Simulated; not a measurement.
## NbRh under changes of volume

One of the cells (15.383 Å³/atom); the others are scaled copies at fixed shape and fractional positions:

```
Rh Nb
1.0
     2.84200    0.00000    0.00000
     0.00000    2.84200    0.00000
     0.00000    0.00000    3.80900
Rh Nb
1 1
Direct
  0.50000 0.50000 0.50000
  0.00000 0.00000 0.00000
```

- Program: an electronic-structure code
- Functional: r2SCAN
- Potentials or basis: all-electron LAPW, scalar-relativistic
- Basis error allowed: 0.001 eV/atom
- k mesh: 9 × 9 × 7
- Occupations: fermi-dirac, width 0.05 eV
- Spin: no spin polarisation

```csv
volume (Å³/atom),energy over the lowest point (meV/atom),pressure (GPa)
14.460,?,?
14.767,36.92,14.9
15.075,14.21,9.0
15.383,2.26,3.7
15.690,0.00,-1.1
15.998,6.45,-5.4
16.306,20.73,-9.2
```

What does the run at 14.460 Å³/atom give?

Energy over the lowest point 71.62 meV/atom; pressure 21.4 GPa.

Worked out: A Birch-Murnaghan fit of order 3 (a polynomial in V^(-2/3)) to the other rows has its minimum at 15.61 Å³/atom with B0 = V·E''(V) = 236 GPa and B' = 4.4 at fixed shape and positions, which overstates the stiffness. It gives 71.49 meV/atom at 14.460 Å³/atom, against the run's 71.62, and -dE/dV = 21.4 GPa, against 21.4.

Energies are extrapolated to zero smearing.

Time and hardware: 7 timed runs behind this (r2SCAN single point; inputs of 2 atoms) took 24 to 26 s of wall time each (median 25 s), on one thread of Arm Neoverse V2. Launch command: `dft run input.yaml --threads 1 --pin off --max-ram 3072MiB --backend cpu --events-out ev --progress --plain --runs-dir out`. The hosts were shared, and the program was a development build.
